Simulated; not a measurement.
# C₂H₈BFSi: one molecule under many settings

Aim: run C₂H₈BFSi under a spread of inputs, and see what each costs and gives.

The runs use an electronic-structure code, Gaussian basis; the settings change from run to run.

## (1) The relaxed structure

The structure was relaxed beforehand with PBE0-D4 in a triple-zeta def2 set.

SMILES `CB(F)C[SiH3]`, 13 atoms, charge 0, spin multiplicity 1.

Atoms are counted from 1 here; the program's logs count them from 0.

Bond lengths: C1–B2 1.563 Å, C1–H6 1.098 Å, C1–H7 1.091 Å, C1–H8 1.093 Å, B2–F3 1.339 Å, B2–C4 1.554 Å, C4–Si5 1.883 Å, C4–H9 1.094 Å, C4–H10 1.094 Å, Si5–H11 1.488 Å, Si5–H12 1.486 Å, Si5–H13 1.487 Å. Angles: B2–C1–H6 108.2°, B2–C1–H7 113.5°, B2–C1–H8 112.1°, H6–C1–H7 107.0°, H6–C1–H8 106.3°, H7–C1–H8 109.4°, C1–B2–F3 117.4°, C1–B2–C4 125.2°, F3–B2–C4 117.4°, B2–C4–Si5 111.0°, B2–C4–H9 111.7°, B2–C4–H10 112.0°, Si5–C4–H9 105.8°, Si5–C4–H10 106.8°, H9–C4–H10 109.4°, C4–Si5–H11 110.3°, C4–Si5–H12 110.7°, C4–Si5–H13 110.2° and more.

## (2) r2SCAN50/x2c-TZVPPall

Set apart from the defaults: multiplicity 3, a point charge of -1.00 e beside it.

File in.yaml:

```yaml
crystal:
  periodic: [false, false, false]
  atoms:
    - {symbol: C, position_ang: [1.008443, -0.820879, 1.485214]}
    - {symbol: B, position_ang: [0.665533, -0.799950, -0.039150]}
    - {symbol: F, position_ang: [1.642143, -1.125190, -0.895174]}
    - {symbol: C, position_ang: [-0.715169, -0.419207, -0.642254]}
    - {symbol: Si, position_ang: [-0.836783, 1.438043, -0.926785]}
    - {symbol: H, position_ang: [0.937402, -1.857988, 1.838064]}
    - {symbol: H, position_ang: [0.322323, -0.229189, 2.093613]}
    - {symbol: H, position_ang: [2.034640, -0.499601, 1.679425]}
    - {symbol: H, position_ang: [-1.536200, -0.670692, 0.036374]}
    - {symbol: H, position_ang: [-0.885205, -0.898927, -1.610974]}
    - {symbol: H, position_ang: [-0.661638, 2.168397, 0.357602]}
    - {symbol: H, position_ang: [0.213942, 1.893883, -1.873861]}
    - {symbol: H, position_ang: [-2.169033, 1.786602, -1.487097]}
basis:
  gaussian: {orbitals: x2c-TZVPPall, point_charges: [{charge: -1.00, position_ang: [4.881, 0.215, -0.780]}]}
magnetization: {spin_polarized: true, initial_magnetization: 2}
hamiltonian: {xc: {name: r2SCAN50}}
output: {forces: true}
```

The run is started by

```sh
$ dft run in.yaml --threads 4 --pin off --events-out ev --progress --plain --max-ram 10444MiB
```

Log:

```text
Functional definition: r2SCAN50
  name "r2SCAN50"
  cite "Bursch, Neugebauer, Ehlert & Grimme, J. Chem. Phys. 156, 134105 (2022) doi:10.1063/5.0086040"
  cite "Furness, Kaplan, Ning, Perdew & Sun, J. Phys. Chem. Lett. 11, 8208 (2020) doi:10.1021/acs.jpclett.0c02405"
  cite "Furness, Kaplan, Ning, Perdew & Sun, J. Phys. Chem. Lett. 11, 9248 (2020) doi:10.1021/acs.jpclett.0c03077"
  parent r2scan
  parameter a = 0.5
  parameter k0 = 0.174
  parameter k1 = 0.065
  parameter a1 = 4.9479
  exchange = (1 - a)*r2scan_x(k0 = k0, k1 = k1, a1 = a1) + a*exact_x
  correlation = r2scan_c
1620 factors; their error is unknown
mean field evaluation 1: about -13476.7240 eV, gradient 4.3e1 eV
mean field evaluation 2: about -13460.3039 eV, gradient 6.4e1 eV
mean field evaluation 4: about -13487.3288 eV, gradient 9.2e0 eV
mean field evaluation 8: about -13488.4059 eV, gradient 4.3e-1 eV
mean field evaluation 16: about -13488.4732 eV, gradient 1.3e-2 eV
mean field evaluation 32: about -13487.3306 eV, gradient 7.8e0 eV
mean field -13488.47322143 eV, -495.6922480720 hartree, gradient 3.8e-5 eV, S^2 2.012519; 2 other end points of the search recorded, 0 dependent functions left out
the calculation of the forces begins
reference -13488.47323166 eV, -495.6922484481 hartree; 25, 23 occupied and 253, 255 virtual orbitals, 1620 factors
Total energy: -13488.47323166 eV, -495.6922484481 hartree
Relativity: scalar
Atom 0 at     1.008443    -0.820879     1.485214 Å, force    -0.270111    -0.483838     3.334530 eV/Å
Atom 1 at     0.665533    -0.799950    -0.039150 Å, force     3.047382    -0.230292    -2.371570 eV/Å
Atom 2 at     1.642143    -1.125190    -0.895174 Å, force    -0.446647    -0.005665     0.193539 eV/Å
Atom 3 at    -0.715169    -0.419207    -0.642254 Å, force    -3.222965     0.973614    -0.273950 eV/Å
Atom 4 at    -0.836783     1.438043    -0.926785 Å, force     1.131064     0.349779     0.251682 eV/Å
Atom 5 at     0.937402    -1.857988     1.838064 Å, force    -0.053747     0.081069    -0.079303 eV/Å
Atom 6 at     0.322323    -0.229189     2.093613 Å, force     0.112102    -0.054571    -0.421700 eV/Å
Atom 7 at     2.034640    -0.499601     1.679425 Å, force    -0.190243     0.251758    -0.820006 eV/Å
Atom 8 at    -1.536200    -0.670692     0.036374 Å, force     0.194158    -0.209268    -0.291728 eV/Å
Atom 9 at    -0.885205    -0.898927    -1.610974 Å, force     0.324998    -0.453407     0.488566 eV/Å
Atom 10 at    -0.661638     2.168397     0.357602 Å, force    -0.159401    -0.161603    -0.191497 eV/Å
Atom 11 at     0.213942     1.893883    -1.873861 Å, force    -0.275054    -0.112263     0.153593 eV/Å
Atom 12 at    -2.169033     1.786602    -1.487097 Å, force    -0.216200     0.034094    -0.062656 eV/Å
Dipole moment:     0.090081    -0.092156     0.273779 e Å
```

Wall time 9 s (4 threads of Intel Xeon 6975P-C, shared host); peak memory 1.1 GiB.

Largest force 3.868 eV/Å, dipole 1.45 D, ⟨S²⟩ 2.013.

## (3) HSE06/ANO-RCC-VTZP

Set apart from the defaults: unrestricted orbitals, D4 dispersion, high accuracy.

Changes to in.yaml since step 2:

```diff
@@ -17,5 +17,6 @@
 basis:
-  gaussian: {orbitals: x2c-TZVPPall, point_charges: [{charge: -1.00, position_ang: [4.881, 0.215, -0.780]}]}
-magnetization: {spin_polarized: true, initial_magnetization: 2}
-hamiltonian: {xc: {name: r2SCAN50}}
+  gaussian: {orbitals: ANO-RCC-VTZP}
+magnetization: {spin_polarized: true, initial_magnetization: 0}
+hamiltonian: {xc: {name: HSE06}, dispersion: d4}
+accuracy: high
 output: {forces: true}
```

Same command.

Log:

```text
Functional definition: HSE06
  name "HSE06"
  cite "Heyd, Scuseria & Ernzerhof, J. Chem. Phys. 118, 8207 (2003) doi:10.1063/1.1564060"
  cite "Krukau, Vydrov, Izmaylov & Scuseria, J. Chem. Phys. 125, 224106 (2006) doi:10.1063/1.2404663"
  cite "Heyd & Scuseria, J. Chem. Phys. 120, 7274 (2004) doi:10.1063/1.1668634"
  cite "Ernzerhof & Perdew, J. Chem. Phys. 109, 3313 (1998) doi:10.1063/1.476928"
  cite "Perdew, Burke & Ernzerhof, Phys. Rev. Lett. 77, 3865 (1996) doi:10.1103/PhysRevLett.77.3865"
  parent pbe
  parameter a = 0.25
  parameter omega = 0.11/bohr
  # The whole range is PBE's own exchange, as in plane waves. The composition of these papers is wPBEh.
  exchange = pbe_x - a*pbe_x_sr(omega) + a*exact_x_sr(omega)
  correlation = pbe_c
5148 factors; integrals over basis functions are off by at most 3.3e-9 eV
175 factors; integrals over basis functions are off by at most 1.4e-9 eV
mean field evaluation 1: about -13480.0031 eV, gradient 4.8e1 eV
mean field evaluation 2: about -13475.5947 eV, gradient 5.3e1 eV
mean field evaluation 4: about -13489.9219 eV, gradient 2.4e0 eV
mean field evaluation 8: about -13490.0973 eV, gradient 2.4e-1 eV
mean field evaluation 16: about -13490.0976 eV, gradient 7.7e-5 eV
mean field -13490.09759665 eV, -495.7519427605 hartree, gradient 4.4e-8 eV, S^2 0.000000; 0 other end points of the search recorded, 0 dependent functions left out
the calculation of the forces begins
reference -13490.09760318 eV, -495.7519430005 hartree; 24, 24 occupied and 242, 242 virtual orbitals, 5148 factors
Total energy: -13490.29297204 eV, -495.7591226734 hartree
Relativity: scalar
Atom 0 at     1.008443    -0.820879     1.485214 Å, force     0.001254     0.004297     0.006267 eV/Å
Atom 1 at     0.665533    -0.799950    -0.039150 Å, force     0.010411    -0.003830    -0.008401 eV/Å
Atom 2 at     1.642143    -1.125190    -0.895174 Å, force    -0.025347     0.008891     0.020584 eV/Å
Atom 3 at    -0.715169    -0.419207    -0.642254 Å, force    -0.003138    -0.056837     0.003870 eV/Å
Atom 4 at    -0.836783     1.438043    -0.926785 Å, force    -0.003518     0.039641    -0.005001 eV/Å
Atom 5 at     0.937402    -1.857988     1.838064 Å, force     0.002843     0.022465    -0.004610 eV/Å
Atom 6 at     0.322323    -0.229189     2.093613 Å, force     0.017287    -0.016849    -0.014950 eV/Å
Atom 7 at     2.034640    -0.499601     1.679425 Å, force    -0.023931    -0.010373    -0.003558 eV/Å
Atom 8 at    -1.536200    -0.670692     0.036374 Å, force     0.021079     0.006132    -0.020654 eV/Å
Atom 9 at    -0.885205    -0.898927    -1.610974 Å, force     0.002050     0.011640     0.026403 eV/Å
Atom 10 at    -0.661638     2.168397     0.357602 Å, force     0.000497    -0.001822    -0.001060 eV/Å
Atom 11 at     0.213942     1.893883    -1.873861 Å, force    -0.000895    -0.001298     0.000692 eV/Å
Atom 12 at    -2.169033     1.786602    -1.487097 Å, force     0.001408    -0.002057     0.000416 eV/Å
Dipole moment:    -0.231607    -0.058656     0.181645 e Å
```

Run time: 2.6 min. Hardware: 4 threads of Intel Xeon 6975P-C, shared host; peak memory 3.3 GiB.

Largest force 0.057 eV/Å, dipole 1.44 D, ⟨S²⟩ 0.000.

## (4) wB97X/def2-SVPD

Options: multiplicity 3, atoms shaken by 0.08 Å, density fitting with def2-universal-jkfit, high accuracy, the search for lower states set to light.

File in.yaml:

```yaml
crystal:
  periodic: [false, false, false]
  atoms:
    - {symbol: C, position_ang: [1.085853, -0.930098, 1.366589]}
    - {symbol: B, position_ang: [0.634051, -0.715180, -0.061489]}
    - {symbol: F, position_ang: [1.830328, -1.282672, -0.932034]}
    - {symbol: C, position_ang: [-0.638474, -0.426302, -0.516375]}
    - {symbol: Si, position_ang: [-0.709745, 1.446510, -0.875163]}
    - {symbol: H, position_ang: [0.714226, -1.836398, 1.891483]}
    - {symbol: H, position_ang: [0.335139, -0.129366, 2.015161]}
    - {symbol: H, position_ang: [1.890045, -0.518190, 1.708676]}
    - {symbol: H, position_ang: [-1.515621, -0.704210, -0.107292]}
    - {symbol: H, position_ang: [-0.853723, -0.903971, -1.662146]}
    - {symbol: H, position_ang: [-0.682710, 2.138489, 0.354765]}
    - {symbol: H, position_ang: [0.113593, 1.979359, -1.769779]}
    - {symbol: H, position_ang: [-2.107980, 1.779026, -1.423589]}
basis:
  gaussian: {orbitals: def2-SVPD, fitting: {mean_field: def2-universal-jkfit}}
magnetization: {spin_polarized: true, initial_magnetization: 2}
hamiltonian: {xc: {name: wB97X}}
accuracy: high
scf: {lower_state_search: light}
output: {forces: true}
```

The command is unchanged.

Log:

```text
Functional definition: wB97X
  name "wB97X"
  cite "Chai & Head-Gordon, J. Chem. Phys. 128, 084106 (2008) doi:10.1063/1.2834918"
  cite "Becke, J. Chem. Phys. 107, 8554 (1997) doi:10.1063/1.475007"
  parameter omega = 0.3/bohr
  parameter cx = 0.157706
  parameter cx1 = 0.726479
  parameter cx2 = 1.04760
  parameter cx3 = -5.70635
  parameter cx4 = 13.2794
  parameter css1 = -4.33879
  parameter css2 = 18.2308
  parameter css3 = -31.7430
  parameter css4 = 17.2901
  parameter cos1 = 2.37031
  parameter cos2 = -11.3995
  parameter cos3 = 6.58405
  parameter cos4 = -3.78132
  # The coefficients of nought are those of the uniform gas.
  exchange = spin_sum(e_x_unif_sr(omega)*poly(b97_u_x, 1 - cx, cx1, cx2, cx3, cx4)) + cx*exact_x_sr(omega)
      + exact_x_lr(omega)
  correlation = spin_sum(e_c_pw_same_spin*poly(b97_u_same, 1, css1, css2, css3, css4))
      + integral(e_c_pw_opposite_spin*poly(b97_u_opposite, 1, cos1, cos2, cos3, cos4))
574 factors; integrals over basis functions are off by at most 3.6e-1 eV
574 factors; integrals over basis functions are off by at most 5.0e-6 eV
mean field evaluation 1: about -13450.3634 eV, gradient 4.0e1 eV
mean field evaluation 2: about -13439.9716 eV, gradient 6.4e1 eV
mean field evaluation 4: about -13459.1442 eV, gradient 4.9e0 eV
mean field evaluation 8: about -13459.8368 eV, gradient 8.8e-1 eV
mean field evaluation 16: about -13459.8895 eV, gradient 4.0e-2 eV
mean field evaluation 32: about -13459.8897 eV, gradient 5.3e-5 eV
mean field -13459.88971987 eV, -494.6418237641 hartree, gradient 6.0e-8 eV, S^2 2.007605; 4 other end points of the search recorded, 0 dependent functions left out
the calculation of the forces begins
reference -13459.88971628 eV, -494.6418236325 hartree; 25, 23 occupied and 146, 148 virtual orbitals, 574 factors
Total energy: -13459.88971628 eV, -494.6418236325 hartree
Atom 0 at     1.085853    -0.930098     1.366589 Å, force    -7.378332    -1.126821     4.676065 eV/Å
Atom 1 at     0.634051    -0.715180    -0.061489 Å, force     8.152482    -0.108523    -2.948979 eV/Å
Atom 2 at     1.830328    -1.282672    -0.932034 Å, force    -2.139239     0.621554     1.943887 eV/Å
Atom 3 at    -0.638474    -0.426302    -0.516375 Å, force    -4.474385     1.248913    -7.986097 eV/Å
Atom 4 at    -0.709745     1.446510    -0.875163 Å, force    -3.628371    -1.912410     1.553485 eV/Å
Atom 5 at     0.714226    -1.836398     1.891483 Å, force     0.897736    -0.425631    -0.353827 eV/Å
Atom 6 at     0.335139    -0.129366     2.015161 Å, force     1.172554    -1.570676    -2.423097 eV/Å
Atom 7 at     1.890045    -0.518190     1.708676 Å, force     6.386501     1.721852     1.507273 eV/Å
Atom 8 at    -1.515621    -0.704210    -0.107292 Å, force    -3.482323    -1.107897     2.272078 eV/Å
Atom 9 at    -0.853723    -0.903971    -1.662146 Å, force     0.982401     0.827451     2.823627 eV/Å
Atom 10 at    -0.682710     2.138489     0.354765 Å, force     0.299641     0.828697     1.575521 eV/Å
Atom 11 at     0.113593     1.979359    -1.769779 Å, force     2.967845     1.223031    -2.729812 eV/Å
Atom 12 at    -2.107980     1.779026    -1.423589 Å, force     0.243489    -0.219540     0.089875 eV/Å
Dipole moment:    -0.221901    -0.075619     0.404878 e Å
```

Run time: 27 s. Hardware: 4 threads of Intel Xeon 6975P-C, shared host; peak memory 1.2 GiB.

Largest force 9.239 eV/Å, dipole 2.25 D, ⟨S²⟩ 2.008.

## (5) r2SCANh/pcseg-2

Options: charge +1, multiplicity 2, atoms shaken by 0.03 Å, a point charge of 2.00 e beside it, D3(BJ) with three-body dispersion, high accuracy.

File in.yaml:

```yaml
crystal:
  periodic: [false, false, false]
  atoms:
    - {symbol: C, position_ang: [1.022840, -0.801486, 1.448614]}
    - {symbol: B, position_ang: [0.691288, -0.813719, -0.007879]}
    - {symbol: F, position_ang: [1.577747, -1.099946, -0.865208]}
    - {symbol: C, position_ang: [-0.709118, -0.446490, -0.624600]}
    - {symbol: Si, position_ang: [-0.858895, 1.429952, -0.970876]}
    - {symbol: H, position_ang: [0.962379, -1.849094, 1.843913]}
    - {symbol: H, position_ang: [0.375328, -0.263885, 2.077585]}
    - {symbol: H, position_ang: [1.974861, -0.579164, 1.700858]}
    - {symbol: H, position_ang: [-1.566787, -0.669249, 0.011328]}
    - {symbol: H, position_ang: [-0.943573, -0.904486, -1.632291]}
    - {symbol: H, position_ang: [-0.676018, 2.168902, 0.294705]}
    - {symbol: H, position_ang: [0.223932, 1.833080, -1.848554]}
    - {symbol: H, position_ang: [-2.184682, 1.764149, -1.492033]}
basis:
  gaussian: {orbitals: pcseg-2, point_charges: [{charge: 2.00, position_ang: [5.824, -0.700, 0.629]}]}
total_charge: 1
magnetization: {spin_polarized: true, initial_magnetization: 1}
hamiltonian: {xc: {name: r2SCANh}, dispersion: d3bjatm}
accuracy: high
```

Same command.

Log:

```text
Functional definition: r2SCANh
  name "r2SCANh"
  cite "Bursch, Neugebauer, Ehlert & Grimme, J. Chem. Phys. 156, 134105 (2022) doi:10.1063/5.0086040"
  cite "Furness, Kaplan, Ning, Perdew & Sun, J. Phys. Chem. Lett. 11, 8208 (2020) doi:10.1021/acs.jpclett.0c02405"
  cite "Furness, Kaplan, Ning, Perdew & Sun, J. Phys. Chem. Lett. 11, 9248 (2020) doi:10.1021/acs.jpclett.0c03077"
  parent r2scan
  parameter a = 0.1
  parameter k0 = 0.174
  parameter k1 = 0.065
  parameter a1 = 4.9479
  exchange = (1 - a)*r2scan_x(k0 = k0, k1 = k1, a1 = a1) + a*exact_x
  correlation = r2scan_c
4934 factors; integrals over basis functions are off by at most 2.6e-8 eV
mean field evaluation 1: about -13438.1791 eV, gradient 7.1e1 eV
mean field evaluation 2: about -13369.7429 eV, gradient 1.2e2 eV
mean field evaluation 4: about -13459.6231 eV, gradient 1.3e1 eV
mean field evaluation 8: about -13460.7090 eV, gradient 8.5e-1 eV
mean field evaluation 16: about -13460.8195 eV, gradient 4.6e-1 eV
mean field evaluation 32: about -13460.8280 eV, gradient 3.9e-3 eV
mean field evaluation 64: about -13460.8027 eV, gradient 5.2e-1 eV
mean field -13460.82799767 eV, -494.6763048375 hartree, gradient 9.9e-8 eV, S^2 0.758926; 6 other end points of the search recorded, 0 dependent functions left out
reference -13460.82800265 eV, -494.6763050204 hartree; 24, 23 occupied and 242, 243 virtual orbitals, 4934 factors
Total energy: -13460.90547095 eV, -494.6791519280 hartree
```

Wall time 36 s (4 threads of Intel Xeon 6975P-C, shared host); peak memory 2.7 GiB.

⟨S²⟩ 0.759.

## (6) BHLYP/aug-cc-pVTZ

This run has coordinates scaled by 1.25, D3(BJ) with three-body dispersion, relativity set to none.

File in.yaml:

```yaml
crystal:
  periodic: [false, false, false]
  atoms:
    - {symbol: C, position_ang: [1.260554, -1.026099, 1.856518]}
    - {symbol: B, position_ang: [0.831917, -0.999938, -0.048938]}
    - {symbol: F, position_ang: [2.052679, -1.406488, -1.118968]}
    - {symbol: C, position_ang: [-0.893962, -0.524009, -0.802817]}
    - {symbol: Si, position_ang: [-1.045979, 1.797553, -1.158482]}
    - {symbol: H, position_ang: [1.171753, -2.322485, 2.297580]}
    - {symbol: H, position_ang: [0.402904, -0.286487, 2.617017]}
    - {symbol: H, position_ang: [2.543300, -0.624502, 2.099281]}
    - {symbol: H, position_ang: [-1.920250, -0.838364, 0.045468]}
    - {symbol: H, position_ang: [-1.106506, -1.123659, -2.013717]}
    - {symbol: H, position_ang: [-0.827047, 2.710496, 0.447003]}
    - {symbol: H, position_ang: [0.267427, 2.367354, -2.342327]}
    - {symbol: H, position_ang: [-2.711291, 2.233253, -1.858871]}
basis:
  gaussian: {orbitals: aug-cc-pVTZ}
hamiltonian: {xc: {name: BHLYP}, dispersion: d3bjatm, pseudopotentials: {relativity: none}}
```

The command is unchanged.

Log:

```text
Functional definition: BHLYP
  name "BHLYP"
  cite "Becke, J. Chem. Phys. 98, 1372 (1993) doi:10.1063/1.464304"
  cite "Becke, Phys. Rev. A 38, 3098 (1988) doi:10.1103/PhysRevA.38.3098"
  cite "Lee, Yang & Parr, Phys. Rev. B 37, 785 (1988) doi:10.1103/PhysRevB.37.785"
  parameter a = 0.5
  exchange = (1 - a)*b88_x + a*exact_x
  correlation = lyp_c
1818 factors; their error is unknown
mean field evaluation 1: about -13459.3793 eV, gradient 5.0e1 eV
mean field evaluation 2: about -13456.9857 eV, gradient 6.3e1 eV
mean field evaluation 4: about -13465.0490 eV, gradient 3.2e0 eV
mean field evaluation 8: about -13465.0736 eV, gradient 5.2e-2 eV
mean field evaluation 16: about -13465.1623 eV, gradient 7.6e-5 eV
mean field -13465.16229435 eV, -494.8355873024 hartree, gradient 3.4e-5 eV, S^2 0.000000; 0 other end points of the search recorded, 0 dependent functions left out
reference -13465.16258649 eV, -494.8355980386 hartree; 24, 24 occupied and 394, 394 virtual orbitals, 1818 factors
Total energy: -13465.53929595 eV, -494.8494418559 hartree
```

Run time: 3.9 s. Hardware: 4 threads of Intel Xeon 6975P-C, shared host; peak memory 1.2 GiB.

## (7) wPBEh/aug-cc-pVDZ

This run has coordinates scaled by 0.92, a grid of angular degree 47.

File in.yaml:

```yaml
crystal:
  periodic: [false, false, false]
  atoms:
    - {symbol: C, position_ang: [0.927768, -0.755209, 1.366397]}
    - {symbol: B, position_ang: [0.612291, -0.735954, -0.036018]}
    - {symbol: F, position_ang: [1.510772, -1.035175, -0.823560]}
    - {symbol: C, position_ang: [-0.657956, -0.385671, -0.590874]}
    - {symbol: Si, position_ang: [-0.769840, 1.322999, -0.852642]}
    - {symbol: H, position_ang: [0.862410, -1.709349, 1.691019]}
    - {symbol: H, position_ang: [0.296537, -0.210854, 1.926124]}
    - {symbol: H, position_ang: [1.871869, -0.459633, 1.545071]}
    - {symbol: H, position_ang: [-1.413304, -0.617036, 0.033464]}
    - {symbol: H, position_ang: [-0.814388, -0.827013, -1.482096]}
    - {symbol: H, position_ang: [-0.608707, 1.994925, 0.328994]}
    - {symbol: H, position_ang: [0.196826, 1.742372, -1.723952]}
    - {symbol: H, position_ang: [-1.995510, 1.643674, -1.368129]}
basis:
  gaussian: {orbitals: aug-cc-pVDZ, final_grid: {core_spheres: 20, valence_spheres: 16, degree: 47}}
hamiltonian: {xc: {name: wPBEh}}
```

Same command.

Log:

```text
Functional definition: wPBEh
  name "wPBEh"
  cite "Heyd, Scuseria & Ernzerhof, J. Chem. Phys. 118, 8207 (2003) doi:10.1063/1.1564060"
  cite "Krukau, Vydrov, Izmaylov & Scuseria, J. Chem. Phys. 125, 224106 (2006) doi:10.1063/1.2404663"
  cite "Heyd & Scuseria, J. Chem. Phys. 120, 7274 (2004) doi:10.1063/1.1668634"
  cite "Ernzerhof & Perdew, J. Chem. Phys. 109, 3313 (1998) doi:10.1063/1.476928"
  cite "Perdew, Burke & Ernzerhof, Phys. Rev. Lett. 77, 3865 (1996) doi:10.1103/PhysRevLett.77.3865"
  parent pbe
  parameter a = 0.25
  parameter omega = 0.11/bohr
  exchange = wpbe_x - a*pbe_x_sr(omega) + a*exact_x_sr(omega)
  correlation = pbe_c
1713 factors; their error is unknown
243 factors; integrals over basis functions are off by at most 5.0e-7 eV
mean field evaluation 1: about -13451.7115 eV, gradient 8.0e1 eV
mean field evaluation 2: about -13444.3641 eV, gradient 9.1e1 eV
mean field evaluation 4: about -13466.2815 eV, gradient 4.9e0 eV
mean field evaluation 8: about -13466.3329 eV, gradient 6.3e-2 eV
mean field evaluation 16: about -13466.3950 eV, gradient 1.5e-5 eV
mean field -13466.39500338 eV, -494.8808885237 hartree, gradient 1.5e-5 eV, S^2 0.000000; 0 other end points of the search recorded, 0 dependent functions left out
reference -13466.39510453 eV, -494.8808922411 hartree; 24, 24 occupied and 167, 167 virtual orbitals, 1713 factors
Total energy: -13466.39510453 eV, -494.8808922411 hartree
```

It took 2.3 s on 4 threads of Intel Xeon 6975P-C, shared host.

(Part 1 of 2 ends here.)
